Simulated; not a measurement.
# HgPt: a line through a two-coordinate scan

Aim: follow the energy of HgPt (P4/mmm, No. 123; 2 atoms in the cell) along one coordinate, lattice constant a (and b), with the other held at lattice constant c = 3.941 Å.

Program: an electronic-structure code. Level of theory: DFT LDA, scalar-relativistic, plane waves, PAW. These are calculated values, not measurements.

## Step 1: The system as given

Symmetry: P4/mmm, No. 123, tetragonal system. Conventional cell: a = 2.953 Å, b = 2.953 Å, c = 3.839 Å, α = 90.00°, β = 90.00°, γ = 90.00°. Hg (site symmetry 4/mmm) is surrounded by 8 Pt at 2.84 Å and 4 Hg at 2.95 Å. Pt (site symmetry 4/mmm) has 8 Hg at 2.84 Å and 4 Pt at 2.95 Å as nearest neighbours.

Coordinates:

```
CELL_PARAMETERS angstrom
2.95303 0.00000 0.00000
0.00000 2.95303 0.00000
0.00000 0.00000 3.83861
ATOMIC_POSITIONS crystal
Hg 0.00000 0.00000 0.00000
Pt 0.50000 0.50000 0.50000
```

It is the result of an earlier relaxation at this level (volume 16.74 Å³/atom; gap on the mesh: none (metal)).

## Step 2: The scan

The energy is mapped over the lattice constants a and c of the conventional cell.

- lattice constant a (and b): 7 values from 2.864 to 3.042 Å
- lattice constant c: 7 values from 3.531 to 4.146 Å

Nothing else is relaxed (symmetry fixes all fractional coordinates). Energies count from the relaxed crystal. Points are written as (first, second).

## Step 3: Grid point (2.864 Å, 3.941 Å)

The input, input.yaml:

```yaml
crystal:
  lattice:
    - [2.8644, 0.0, 0.0]
    - [0.0, 2.8644, 0.0]
    - [0.0, 0.0, 3.941]
  atoms:
    - { symbol: Hg, position: [0.0, 0.0, 0.0] }
    - { symbol: Pt, position: [0.5, 0.5, 0.5] }
basis:
  ecutwfc: 420
kpoints:
  mp_grid: { grid: [16, 16, 12] }
hamiltonian:
  xc: lda
scf:
  occupations: { method: gaussian, width: 0.15 }
output:
  forces: true
  stress: true
  eigenvalues: true
```

Launch:

```
$ dft run input.yaml --threads 1 --pin off --max-ram 2048MiB --backend cpu --events-out ev --progress --plain --runs-dir out
```

What it wrote, cut to the lines that bear on the results:

```text
Warning: RAYON_NUM_THREADS=1 ignored (pool sized by the plan → 1); use --threads N
[...]
Pseudopotentials: kind: paw
Pseudopotential: Hg, paw, valence charge 20, recommended cutoff 420 eV (normal), Hg.paw
Pseudopotential: Pt, paw, valence charge 18, recommended cutoff 420 eV (normal), Pt.paw
Functional definition: SPW92
[...]
Crystal: 2 atoms, lattice volume = 32.335 Å³
Basis set: ecut = 420 eV, 633 PW (Γ)
Bands: 23, of which v1, the nominal top of the filled ones, is band 19 counted from 1 (18 counted from 0)
Symmetry: 16 space group operations
Space group: P4/mmm (ITA 123), of the structure as read, at distance tolerance 3.2e-5 Å
k-points: 315 of 3072
[...]
SCF iter   1: F=—  HF=-25767.489215 eV  |F-HF|=—  |Δ(HF+E_count)|=         —  Δρ=1.06e-2  dr2=3.85e-2  ethr=1.77e-3  ⟨swp⟩=4.9  Hψ=26894  notcnv=0
[...]
SCF iter   7: F=-25767.481031 eV  HF=-25767.481031 eV  |F-HF|=5.67e-9  |Δ(HF+E_count)|=   4.76e-8  Δρ=6.92e-6  dr2=1.25e-8  ethr=2.63e-10  ⟨swp⟩=4.9  Hψ=26243  notcnv=0
[...]
SCF converged after 7 iterations
Free energy (F): -25767.481031 eV
[...]
E sigma→0 (E₀):  -25767.477713 eV
Entropy (-TS):   -0.006636 eV (-3.318 meV/atom)
Fermi energy:    22.217065 eV
[...]
--- Forces (eV/Å), atoms counted from 1 ---
  atom   1  Hg    -0.00000000     0.00000000     0.00000000
  atom   2  Pt     0.00000000     0.00000000     0.00000000
[...]
--- Stress (GPa, compression-positive) ---
        8.691447       0.000000       0.000000
        0.000000       8.691447       0.000000
        0.000000       0.000000       5.027663
  P = ⅓ Tr σ = 7.4702 GPa (74.702 kbar)
--- Band table (eV; the first three rows and the last of 315) ---
  k-point 0: bands = ["-93.2939", "-75.9278", "-41.5797", "-41.5797", "-41.5783", "-30.1174", "-29.9905", "-29.9905", "11.0291", "12.9742", "13.2174", "15.0485", "15.0485", "15.8561", "17.7805", "18.8257", "21.0826", "21.0826", "21.4968", "22.8117", "28.3278", "31.3339", "31.3339"]
[...]
```

Run time: 8 s. Hardware: 1 thread of Arm Neoverse V2, shared host; peak memory 0.44 GiB.

On the map this point reads 19 meV/atom.

## Step 4: The run at (2.894 Å, 3.941 Å)

input.yaml, as its differences from that of step 3:

```diff
@@ -2,4 +2,4 @@
   lattice:
-    - [2.8644, 0.0, 0.0]
-    - [0.0, 2.8644, 0.0]
+    - [2.894, 0.0, 0.0]
+    - [0.0, 2.894, 0.0]
     - [0.0, 0.0, 3.941]
```

Launch:

```
$ dft run input.yaml --threads 1 --pin off --max-ram 2048MiB --backend cpu --events-out ev --progress --plain --runs-dir out
```

What it wrote, cut to the lines that bear on the results:

```text
Warning: RAYON_NUM_THREADS=1 ignored (pool sized by the plan → 1); use --threads N
[...]
Pseudopotentials: kind: paw
Pseudopotential: Hg, paw, valence charge 20, recommended cutoff 420 eV (normal), Hg.paw
Pseudopotential: Pt, paw, valence charge 18, recommended cutoff 420 eV (normal), Pt.paw
Functional definition: SPW92
[...]
Crystal: 2 atoms, lattice volume = 33.007 Å³
Basis set: ecut = 420 eV, 633 PW (Γ)
Bands: 23, of which v1, the nominal top of the filled ones, is band 19 counted from 1 (18 counted from 0)
Symmetry: 16 space group operations
Space group: P4/mmm (ITA 123), of the structure as read, at distance tolerance 3.2e-5 Å
k-points: 315 of 3072
[...]
SCF iter   1: F=—  HF=-25767.515063 eV  |F-HF|=—  |Δ(HF+E_count)|=         —  Δρ=1.05e-2  dr2=3.87e-2  ethr=1.77e-3  ⟨swp⟩=5.0  Hψ=26848  notcnv=0
[...]
SCF iter   7: F=-25767.506950 eV  HF=-25767.506950 eV  |F-HF|=6.13e-9  |Δ(HF+E_count)|=   5.20e-8  Δρ=7.04e-6  dr2=1.37e-8  ethr=2.63e-10  ⟨swp⟩=4.9  Hψ=26479  notcnv=0
[...]
SCF converged after 7 iterations
Free energy (F): -25767.506950 eV
[...]
E sigma→0 (E₀):  -25767.503545 eV
Entropy (-TS):   -0.006810 eV (-3.405 meV/atom)
Fermi energy:    21.617738 eV
[...]
--- Forces (eV/Å), atoms counted from 1 ---
  atom   1  Hg    -0.00000000     0.00000000     0.00000000
  atom   2  Pt     0.00000000     0.00000000     0.00000000
[...]
--- Stress (GPa, compression-positive) ---
        3.780517       0.000000       0.000000
        0.000000       3.780517       0.000000
        0.000000       0.000000       1.007457
  P = ⅓ Tr σ = 2.8562 GPa (28.562 kbar)
--- Band table (eV; the first three rows and the last of 315) ---
  k-point 0: bands = ["-93.8109", "-76.4687", "-42.0970", "-42.0970", "-42.0930", "-30.6502", "-30.5363", "-30.5363", "10.6649", "12.5699", "12.8072", "14.5334", "14.5334", "15.2914", "17.3524", "18.3471", "20.4918", "20.4918", "20.8804", "22.3935", "27.7024", "30.5643", "30.5643"]
[...]
```

Run time: 8 s. Hardware: 1 thread of Arm Neoverse V2, shared host; peak memory 0.44 GiB.

Energy on the map's scale: 6 meV/atom.

## Step 5: The run at (2.924 Å, 3.941 Å)

input.yaml, as its differences from that of step 4:

```diff
@@ -2,4 +2,4 @@
   lattice:
-    - [2.894, 0.0, 0.0]
-    - [0.0, 2.894, 0.0]
+    - [2.9235, 0.0, 0.0]
+    - [0.0, 2.9235, 0.0]
     - [0.0, 0.0, 3.941]
```

Launch:

```
$ dft run input.yaml --threads 1 --pin off --max-ram 2048MiB --backend cpu --events-out ev --progress --plain --runs-dir out
```

What it wrote, cut to the lines that bear on the results:

```text
[...]
SCF converged after 7 iterations
Free energy (F): -25767.513571 eV
[...]
E sigma→0 (E₀):  -25767.510094 eV
Entropy (-TS):   -0.006955 eV (-3.477 meV/atom)
Fermi energy:    21.039751 eV
[...]
--- Forces (eV/Å), atoms counted from 1 ---
  atom   1  Hg    -0.00000000     0.00000000     0.00000000
  atom   2  Pt     0.00000000     0.00000000     0.00000000
[...]
--- Stress (GPa, compression-positive) ---
       -0.545162       0.000000       0.000000
        0.000000      -0.545162       0.000000
        0.000000       0.000000      -2.536891
  P = ⅓ Tr σ = -1.2091 GPa (-12.091 kbar)
--- Band table (eV; the first three rows and the last of 315) ---
  k-point 0: bands = ["-94.3114", "-76.9905", "-42.5977", "-42.5977", "-42.5917", "-31.1646", "-31.0625", "-31.0625", "10.3134", "12.1761", "12.4081", "14.0357", "14.0357", "14.7465", "16.9362", "17.8818", "19.9222", "19.9222", "20.2872", "21.9907", "27.0959", "29.8195", "29.8195"]
[...]
```

Run time: 8.3 s. Hardware: 1 thread of Arm Neoverse V2, shared host; peak memory 0.45 GiB.

That is 2.7 meV/atom from the zero.

## Step 6: Again, with ecutwfc 400 eV, mp_grid.grid [8, 8, 6]

input.yaml, as its differences from that of step 5:

```diff
@@ -9,5 +9,5 @@
 basis:
-  ecutwfc: 420
+  ecutwfc: "400 eV"
 kpoints:
-  mp_grid: { grid: [16, 16, 12] }
+  mp_grid: { grid: [8, 8, 6] }
 hamiltonian:
@@ -18,3 +18,3 @@
   forces: true
+  eigenvalues: true
   stress: true
-  eigenvalues: true
```

Launch:

```
$ dft run input.yaml --threads 1 --pin off --max-ram 2048MiB --backend cpu --events-out ev --progress --plain --runs-dir out
```

What it wrote, cut to the lines that bear on the results:

```text
Warning: basis.ecutwfc = 400 eV is below the records' recommended 420 eV, and the density's cutoff is lower with it unless basis.ecutrho_ratio is high enough to keep the records' density cutoff: compare with a run at a higher cutoff
Warning: RAYON_NUM_THREADS=1 ignored (pool sized by the plan → 1); use --threads N
[...]
Pseudopotentials: kind: paw
Pseudopotential: Hg, paw, valence charge 20, recommended cutoff 420 eV (normal), Hg.paw
Pseudopotential: Pt, paw, valence charge 18, recommended cutoff 420 eV (normal), Pt.paw
Functional definition: SPW92
[...]
Crystal: 2 atoms, lattice volume = 33.683 Å³
Basis set: ecut = 400 eV, 617 PW (Γ)
Bands: 23, of which v1, the nominal top of the filled ones, is band 19 counted from 1 (18 counted from 0)
Symmetry: 16 space group operations
Space group: P4/mmm (ITA 123), of the structure as read, at distance tolerance 3.2e-5 Å
k-points: 60 of 384
[...]
SCF iter   1: F=—  HF=-25767.533378 eV  |F-HF|=—  |Δ(HF+E_count)|=         —  Δρ=1.08e-2  dr2=4.02e-2  ethr=1.77e-3  ⟨swp⟩=4.9  Hψ=5107  notcnv=0
[...]
SCF iter   7: F=-25767.524404 eV  HF=-25767.524404 eV  |F-HF|=9.90e-9  |Δ(HF+E_count)|=   5.54e-8  Δρ=7.48e-6  dr2=1.74e-8  ethr=2.63e-10  ⟨swp⟩=4.9  Hψ=5071  notcnv=0
[...]
SCF converged after 7 iterations
Free energy (F): -25767.524404 eV
[...]
E sigma→0 (E₀):  -25767.522884 eV
Entropy (-TS):   -0.003041 eV (-1.521 meV/atom)
Fermi energy:    21.067186 eV
[...]
--- Forces (eV/Å), atoms counted from 1 ---
  atom   1  Hg     0.00000000     0.00000000     0.00000000
  atom   2  Pt     0.00000000     0.00000000     0.00000000
[...]
--- Stress (GPa, compression-positive) ---
       -0.687392       0.000000       0.000000
        0.000000      -0.687392       0.000000
        0.000000       0.000000      -2.242580
  P = ⅓ Tr σ = -1.2058 GPa (-12.058 kbar)
--- Band table (eV; the first three rows and the last of 60) ---
  k-point 0: bands = ["-94.2985", "-77.0016", "-42.5855", "-42.5855", "-42.5804", "-31.1729", "-31.0744", "-31.0744", "10.3144", "12.1836", "12.4135", "14.0437", "14.0437", "14.7561", "16.9260", "17.8768", "19.9174", "19.9174", "20.2806", "21.9918", "27.0946", "29.8207", "29.8207"]
[...]
```

Wall time 1.8 s (1 thread of Arm Neoverse V2, shared host); peak memory 0.3 GiB.

| run | ending | energy change | pressure (GPa) | gap (eV) | force (eV/Å) | cycles | time |
| --- | --- | --- | --- | --- | --- | --- | --- |
| step 5 | converged | 0 | -1.2 | 0.00 | 0.00 | 7 | 8.3 s |
| variant | converged | -5.4 meV/atom | -1.2 | 0.00 | 0.00 | 7 | 1.8 s |

Changing the cutoff and k-point mesh moves the energy by -5.4 meV/atom. The log warns that the cutoff is under what these potentials recommend, so the shift holds truncation error. Cost: the same number of cycles, 1.8 s against 8.3 s. The variant is not converged in its settings.

## Step 7: Grid point (2.953 Å, 3.941 Å)

input.yaml, as its differences from that of step 5:

```diff
@@ -2,4 +2,4 @@
   lattice:
-    - [2.9235, 0.0, 0.0]
-    - [0.0, 2.9235, 0.0]
+    - [2.9530327873, 0.0, 0.0]
+    - [0.0, 2.9530327873, 0.0]
     - [0.0, 0.0, 3.941]
```

Launch:

```
$ dft run input.yaml --threads 1 --pin off --max-ram 2048MiB --backend cpu --events-out ev --progress --plain --runs-dir out
```

What it wrote, cut to the lines that bear on the results:

```text
[...]
SCF converged after 7 iterations
Free energy (F): -25767.502929 eV
[...]
E sigma→0 (E₀):  -25767.499368 eV
Entropy (-TS):   -0.007123 eV (-3.562 meV/atom)
Fermi energy:    20.481408 eV
[...]
--- Forces (eV/Å), atoms counted from 1 ---
  atom   1  Hg    -0.00000000     0.00000000     0.00000000
  atom   2  Pt     0.00000000     0.00000000     0.00000000
[...]
--- Stress (GPa, compression-positive) ---
       -4.350681       0.000000       0.000000
        0.000000      -4.350681       0.000000
        0.000000       0.000000      -5.678045
  P = ⅓ Tr σ = -4.7931 GPa (-47.931 kbar)
--- Band table (eV; the first three rows and the last of 315) ---
  k-point 0: bands = ["-94.7982", "-77.4961", "-43.0846", "-43.0846", "-43.0767", "-31.6633", "-31.5722", "-31.5722", "9.9724", "11.7908", "12.0180", "13.5526", "13.5526", "14.2182", "16.5299", "17.4276", "19.3705", "19.3705", "19.7136", "21.6012", "26.5047", "29.0955", "29.0955"]
[...]
```

Run time: 8.2 s. Hardware: 1 thread of Arm Neoverse V2, shared host; peak memory 0.45 GiB.

That is 8 meV/atom from the zero.

## Step 8: The run at (2.983 Å, 3.941 Å)

input.yaml, as its differences from that of step 7:

```diff
@@ -2,4 +2,4 @@
   lattice:
-    - [2.9530327873, 0.0, 0.0]
-    - [0.0, 2.9530327873, 0.0]
+    - [2.9826, 0.0, 0.0]
+    - [0.0, 2.9826, 0.0]
     - [0.0, 0.0, 3.941]
```

Launch:

```
$ dft run input.yaml --threads 1 --pin off --max-ram 2048MiB --backend cpu --events-out ev --progress --plain --runs-dir out
```

What it wrote, cut to the lines that bear on the results:

```text
Warning: RAYON_NUM_THREADS=1 ignored (pool sized by the plan → 1); use --threads N
[...]
Pseudopotentials: kind: paw
Pseudopotential: Hg, paw, valence charge 20, recommended cutoff 420 eV (normal), Hg.paw
Pseudopotential: Pt, paw, valence charge 18, recommended cutoff 420 eV (normal), Pt.paw
Functional definition: SPW92
[...]
Crystal: 2 atoms, lattice volume = 35.059 Å³
Basis set: ecut = 420 eV, 657 PW (Γ)
Bands: 23, of which v1, the nominal top of the filled ones, is band 19 counted from 1 (18 counted from 0)
Symmetry: 16 space group operations
Space group: P4/mmm (ITA 123), of the structure as read, at distance tolerance 3.3e-5 Å
k-points: 315 of 3072
[...]
SCF iter   1: F=—  HF=-25767.484872 eV  |F-HF|=—  |Δ(HF+E_count)|=         —  Δρ=1.03e-2  dr2=3.89e-2  ethr=1.77e-3  ⟨swp⟩=4.9  Hψ=26782  notcnv=0
[...]
SCF iter   7: F=-25767.476781 eV  HF=-25767.476781 eV  |F-HF|=8.87e-9  |Δ(HF+E_count)|=   6.67e-8  Δρ=7.66e-6  dr2=1.94e-8  ethr=2.63e-10  ⟨swp⟩=5.0  Hψ=26999  notcnv=0
[...]
SCF converged after 7 iterations
Free energy (F): -25767.476781 eV
[...]
E sigma→0 (E₀):  -25767.473163 eV
Entropy (-TS):   -0.007237 eV (-3.619 meV/atom)
Fermi energy:    19.942988 eV
[...]
--- Forces (eV/Å), atoms counted from 1 ---
  atom   1  Hg     0.00000000     0.00000000     0.00000000
  atom   2  Pt     0.00000000     0.00000000     0.00000000
[...]
--- Stress (GPa, compression-positive) ---
       -7.682817       0.000000       0.000000
        0.000000      -7.682817       0.000000
        0.000000       0.000000      -8.460284
  P = ⅓ Tr σ = -7.9420 GPa (-79.420 kbar)
--- Band table (eV; the first three rows and the last of 315) ---
  k-point 0: bands = ["-95.2715", "-77.9861", "-43.5579", "-43.5579", "-43.5486", "-32.1469", "-32.0659", "-32.0659", "9.6415", "11.4139", "11.6364", "13.0834", "13.0834", "13.7059", "16.1330", "16.9843", "18.8361", "18.8361", "19.1589", "21.2242", "25.9282", "28.3915", "28.3915"]
[...]
```

Run time: 8.5 s. Hardware: 1 thread of Arm Neoverse V2, shared host; peak memory 0.45 GiB.

That is 21 meV/atom from the zero.

## Step 9: The run at (3.042 Å, 3.941 Å)

input.yaml, as its differences from that of step 8:

```diff
@@ -2,4 +2,4 @@
   lattice:
-    - [2.9826, 0.0, 0.0]
-    - [0.0, 2.9826, 0.0]
+    - [3.0416, 0.0, 0.0]
+    - [0.0, 3.0416, 0.0]
     - [0.0, 0.0, 3.941]
```

Launch:

```
$ dft run input.yaml --threads 1 --pin off --max-ram 2048MiB --backend cpu --events-out ev --progress --plain --runs-dir out
```

What it wrote, cut to the lines that bear on the results:

```text
[...]
SCF converged after 7 iterations
Free energy (F): -25767.384600 eV
[...]
E sigma→0 (E₀):  -25767.381077 eV
Entropy (-TS):   -0.007047 eV (-3.523 meV/atom)
Fermi energy:    18.923423 eV
[...]
--- Forces (eV/Å), atoms counted from 1 ---
  atom   1  Hg     0.00000000     0.00000000     0.00000000
  atom   2  Pt     0.00000000    -0.00000000    -0.00000000
[...]
--- Stress (GPa, compression-positive) ---
      -13.149834      -0.000000      -0.000000
       -0.000000     -13.149834      -0.000000
       -0.000000      -0.000000     -12.993339
  P = ⅓ Tr σ = -13.0977 GPa (-130.977 kbar)
--- Band table (eV; the first three rows and the last of 315) ---
  k-point 0: bands = ["-96.1759", "-78.9197", "-44.4621", "-44.4621", "-44.4507", "-33.0678", "-33.0066", "-33.0066", "9.0111", "10.6874", "10.9009", "12.1884", "12.1884", "12.7310", "15.3679", "16.1324", "17.8198", "17.8198", "18.1050", "20.5087", "24.8198", "27.0461", "27.0461"]
[...]
```

It took 9.7 s on 1 thread of Arm Neoverse V2, shared host; peak memory 0.46 GiB.

On the map this point reads 67 meV/atom.

## Step 10: The line in numbers

```
lattice constant a (and b) (Å)  step  energy (meV/atom)  slope (meV/atom per Å)  pressure (GPa)
                         2.864     3                 19                    −612             7.5
                         2.894     4                  6                    −269             2.9
                         2.924     5                2.7                      39            −1.2
                         2.953     7                  8                     316            −4.8
                         2.983     8                 21                     564            −7.9
                         3.012     –                 41                     785           −10.7
                         3.042     9                 67                     984           −13.1
```

Energies count from the relaxed crystal. Rows without a step come from runs not printed here or follow by symmetry. Slopes come from the forces and the stress, not from differences of energies.

| run | outcome |
| --- | --- |
| step 6, run with ecutwfc 400 eV, mp_grid.grid [8, 8, 6] (against step 5) | -5.4 meV/atom |

**Reading.** The lowest point of the line is at 2.924 Å, 2.7 meV/atom from the zero. A fit to energies and slopes at the lowest point and its two neighbours puts the minimum at 2.9195 Å, with a curvature of about 10000 meV/atom per Å². The highest point, at 3.042 Å, lies 64 meV/atom above the lowest. This is one cut through a surface in two coordinates; the map's lowest point lies off it. These runs have no spin-orbit coupling; with Hg, Pt it would split and shift bands.
